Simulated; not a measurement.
# Cis-Fe(H2O)2(hfac)2 (C₁₀H₆F₁₂FeO₆) (quintet): single points with varied inputs, part 2 of 2

Gaussian basis; the settings change from run to run. Earlier steps stand in the parts before.

**5. HSE06/cc-pVTZ-DK**

This run has atoms shaken by 0.08 Å, density fitting with def2-universal-jkfit.

The input, in.yaml:

```yaml
crystal:
  periodic: [false, false, false]
  atoms:
    - {symbol: Fe, position_ang: [0.268648, -0.120667, 0.453194]}
    - {symbol: O, position_ang: [0.494044, -0.504740, 2.708708]}
    - {symbol: H, position_ang: [1.615792, -0.398067, 2.573654]}
    - {symbol: H, position_ang: [0.301612, -1.546990, 2.503902]}
    - {symbol: O, position_ang: [2.550127, 0.138223, 0.911270]}
    - {symbol: H, position_ang: [2.453607, 1.051848, 0.935773]}
    - {symbol: H, position_ang: [3.323098, -0.051910, 0.091143]}
    - {symbol: O, position_ang: [-1.549133, 0.439191, 0.471434]}
    - {symbol: C, position_ang: [-2.216302, 1.508519, 0.641799]}
    - {symbol: C, position_ang: [-3.753316, 1.377614, 0.742922]}
    - {symbol: F, position_ang: [-4.145073, 0.217229, 1.578310]}
    - {symbol: F, position_ang: [-4.146511, 0.812515, -0.413866]}
    - {symbol: F, position_ang: [-4.347672, 2.538976, 0.657038]}
    - {symbol: C, position_ang: [-1.744610, 2.894199, 0.935279]}
    - {symbol: C, position_ang: [-0.215033, 2.805260, 0.913653]}
    - {symbol: C, position_ang: [0.432355, 4.212244, 1.181318]}
    - {symbol: F, position_ang: [1.292818, 4.525039, 0.234378]}
    - {symbol: F, position_ang: [1.024542, 4.085990, 2.421126]}
    - {symbol: F, position_ang: [-0.615823, 5.145953, 1.379360]}
    - {symbol: O, position_ang: [0.689954, 1.911499, 0.848721]}
    - {symbol: H, position_ang: [-2.191220, 3.561556, 1.046033]}
    - {symbol: O, position_ang: [0.514215, -2.091605, 0.704838]}
    - {symbol: C, position_ang: [0.701702, -2.833461, -0.421549]}
    - {symbol: C, position_ang: [0.831967, -4.483359, 0.218571]}
    - {symbol: F, position_ang: [1.797514, -4.502568, 0.887264]}
    - {symbol: F, position_ang: [0.935721, -5.302546, -1.049445]}
    - {symbol: F, position_ang: [-0.246610, -4.833236, 0.701370]}
    - {symbol: C, position_ang: [0.823327, -2.702974, -1.696717]}
    - {symbol: C, position_ang: [0.616733, -1.338229, -2.126081]}
    - {symbol: C, position_ang: [0.877839, -0.958555, -3.539034]}
    - {symbol: F, position_ang: [2.009643, -0.220946, -3.886308]}
    - {symbol: F, position_ang: [-0.204016, -0.354032, -4.110940]}
    - {symbol: F, position_ang: [0.987203, -2.094948, -4.451512]}
    - {symbol: O, position_ang: [0.556732, -0.224562, -1.448344]}
    - {symbol: H, position_ang: [0.759200, -3.524943, -2.516222]}
basis:
  gaussian: {orbitals: cc-pVTZ-DK, fitting: {mean_field: def2-universal-jkfit}}
magnetization: {spin_polarized: true, initial_magnetization: 4}
hamiltonian: {xc: {name: HSE06}}
scf: {omitted_lower_state_checks: [starts]}
output: {forces: true}
```

Launch:

```sh
$ dft run in.yaml --threads 2 --pin off --events-out ev --progress --plain --max-ram 22528MiB --backend cuda --devices 0, --max-vram 18GiB
```

Log:

```text
Functional definition: HSE06
  name "HSE06"
  cite "Heyd, Scuseria & Ernzerhof, J. Chem. Phys. 118, 8207 (2003) doi:10.1063/1.1564060"
  cite "Krukau, Vydrov, Izmaylov & Scuseria, J. Chem. Phys. 125, 224106 (2006) doi:10.1063/1.2404663"
  cite "Heyd & Scuseria, J. Chem. Phys. 120, 7274 (2004) doi:10.1063/1.1668634"
  cite "Ernzerhof & Perdew, J. Chem. Phys. 109, 3313 (1998) doi:10.1063/1.476928"
  cite "Perdew, Burke & Ernzerhof, Phys. Rev. Lett. 77, 3865 (1996) doi:10.1103/PhysRevLett.77.3865"
  parent pbe
  parameter a = 0.25
  parameter omega = 0.11/bohr
  # The whole range is PBE's own exchange, as in plane waves. The composition of these papers is wPBEh.
  exchange = pbe_x - a*pbe_x_sr(omega) + a*exact_x_sr(omega)
  correlation = pbe_c
these checks for a lower state are left out or cut short: starts
2508 factors; integrals over basis functions are off by at most 9.5e-1 eV
2508 factors; integrals over basis functions are off by at most 1.8e-7 eV
mean field evaluation 1: about -89950.2291 eV, gradient 9.0e1 eV
mean field evaluation 2: about -89804.9043 eV, gradient 2.2e2 eV
mean field evaluation 4: about -89964.8819 eV, gradient 5.9e1 eV
mean field evaluation 8: about -89975.9442 eV, gradient 2.4e0 eV
mean field evaluation 16: about -89975.9685 eV, gradient 1.0e-1 eV
mean field evaluation 32: about -89975.9700 eV, gradient 8.5e-4 eV
mean field -89975.97002992 eV, -3306.5559106964 hartree, gradient 2.6e-6 eV, S^2 6.107910; 0 other end points of the search recorded, 0 dependent functions left out
the calculation of the forces begins
reference -89975.97009946 eV, -3306.5559132523 hartree; 126, 122 occupied and 866, 870 virtual orbitals, 2508 factors
Total energy: -89975.97009946 eV, -3306.5559132523 hartree
Relativity: scalar
Atom 0 at     0.268648    -0.120667     0.453194 Å, force     0.679627     0.295916     1.031451 eV/Å
Atom 1 at     0.494044    -0.504740     2.708708 Å, force     3.734829    -2.740643    -1.248691 eV/Å
Atom 2 at     1.615792    -0.398067     2.573654 Å, force    -4.795155    -0.842768     0.651077 eV/Å
Atom 3 at     0.301612    -1.546990     2.503902 Å, force     1.071122     3.705886     0.843164 eV/Å
Atom 4 at     2.550127     0.138223     0.911270 Å, force     3.943744    -3.791400    -3.769406 eV/Å
Atom 5 at     2.453607     1.051848     0.935773 Å, force    -0.092436     2.959823    -0.027060 eV/Å
Atom 6 at     3.323098    -0.051910     0.091143 Å, force    -3.605049     0.923912     3.837923 eV/Å
Atom 7 at    -1.549133     0.439191     0.471434 Å, force    -2.179301     2.073191     0.129763 eV/Å
Atom 8 at    -2.216302     1.508519     0.641799 Å, force     0.259919     1.988451     2.424676 eV/Å
Atom 9 at    -3.753316     1.377614     0.742922 Å, force     0.235976    -4.698968    -2.981972 eV/Å
Atom 10 at    -4.145073     0.217229     1.578310 Å, force     0.558204     4.032816     0.088458 eV/Å
Atom 11 at    -4.146511     0.812515    -0.413866 Å, force     0.144675    -0.236643    -1.085614 eV/Å
Atom 12 at    -4.347672     2.538976     0.657038 Å, force    -0.644435     0.331215     2.591957 eV/Å
Atom 13 at    -1.744610     2.894199     0.935279 Å, force    16.743332   -24.408431    -4.643092 eV/Å
Atom 14 at    -0.215033     2.805260     0.913653 Å, force    -1.528956     2.514159     0.668176 eV/Å
Atom 15 at     0.432355     4.212244     1.181318 Å, force    -2.295754    -1.121670     2.086909 eV/Å
Atom 16 at     1.292818     4.525039     0.234378 Å, force    -0.382593     0.770728     0.801685 eV/Å
Atom 17 at     1.024542     4.085990     2.421126 Å, force     0.012364     0.814746    -1.718994 eV/Å
Atom 18 at    -0.615823     5.145953     1.379360 Å, force     2.591311    -0.948913    -0.957803 eV/Å
Atom 19 at     0.689954     1.911499     0.848721 Å, force    -2.406646     0.597627    -0.373671 eV/Å
Atom 20 at    -2.191220     3.561556     1.046033 Å, force   -12.102692    18.368863     2.972317 eV/Å
Atom 21 at     0.514215    -2.091605     0.704838 Å, force     0.602809    -1.115046    -4.480784 eV/Å
Atom 22 at     0.701702    -2.833461    -0.421549 Å, force    -0.758763    -4.454409     9.639857 eV/Å
Atom 23 at     0.831967    -4.483359     0.218571 Å, force    -4.109884     4.811169   -11.989143 eV/Å
Atom 24 at     1.797514    -4.502568     0.887264 Å, force     6.957624    -1.687225     5.317869 eV/Å
Atom 25 at     0.935721    -5.302546    -1.049445 Å, force     0.582298     0.873876     2.727231 eV/Å
Atom 26 at    -0.246610    -4.833236     0.701370 Å, force    -3.379678    -1.634088     2.724329 eV/Å
Atom 27 at     0.823327    -2.702974    -1.696717 Å, force    -1.401002     2.469960    -5.751744 eV/Å
Atom 28 at     0.616733    -1.338229    -2.126081 Å, force     2.341968     2.219669     0.730782 eV/Å
Atom 29 at     0.877839    -0.958555    -3.539034 Å, force    -0.184206    -1.092342    -6.641454 eV/Å
Atom 30 at     2.009643    -0.220946    -3.886308 Å, force    -2.128826    -1.114949     1.759647 eV/Å
Atom 31 at    -0.204016    -0.354032    -4.110940 Å, force     1.155425     0.244260     1.404295 eV/Å
Atom 32 at     0.987203    -2.094948    -4.451512 Å, force     0.233220     1.440455     2.504043 eV/Å
Atom 33 at     0.556732    -0.224562    -1.448344 Å, force    -0.367729    -3.073118    -1.303227 eV/Å
Atom 34 at     0.759200    -3.524943    -2.516222 Å, force     0.514656     1.523891     2.037048 eV/Å
Dipole moment:     0.955889    -0.018455     0.436061 e Å
Checks for a lower state left out: starts
```

Run time: 56 s. Hardware: 1 × H100 (card shared with other runs) with 2 threads of AMD EPYC 7R13, shared host; peak host memory 2.5 GiB.

Largest force 29.961 eV/Å, dipole 5.05 D, ⟨S²⟩ 6.108. The spin excess of 0.11 shows a contaminated determinant.

**6. The runs in one table**

| level | charge | multiplicity | geometry | functions | energy (eV) | time |
| --- | --- | --- | --- | --- | --- | --- |
| revPBE/pcseg-2 | 0 | 5 | shaken | 980 | -89745.910 | 13 s |
| LC-wPBE/def2-TZVP | 0 | 5 | relaxed, point charge | 949 | -89729.639 | 57 s |
| wPBEh/def2-TZVPP | 0 | 5 | shaken | 1016 | -89710.421 | 40 s |
| HSE06/cc-pVTZ-DK | 0 | 5 | shaken | 992 | -89975.970 | 56 s |

**7. Results**

The summary covers parts 1 to 2.

| quantity | value |
| --- | --- |
| runs | 4 |
| quickest | revPBE/pcseg-2, 13 s |
| slowest | LC-wPBE/def2-TZVP, 57 s |

The runs differ in state or geometry as well as level, so their energies can't be set against each other. Run time spans a factor of 4, from revPBE/pcseg-2 to LC-wPBE/def2-TZVP. The jobs differ in tasks and options as well as level.
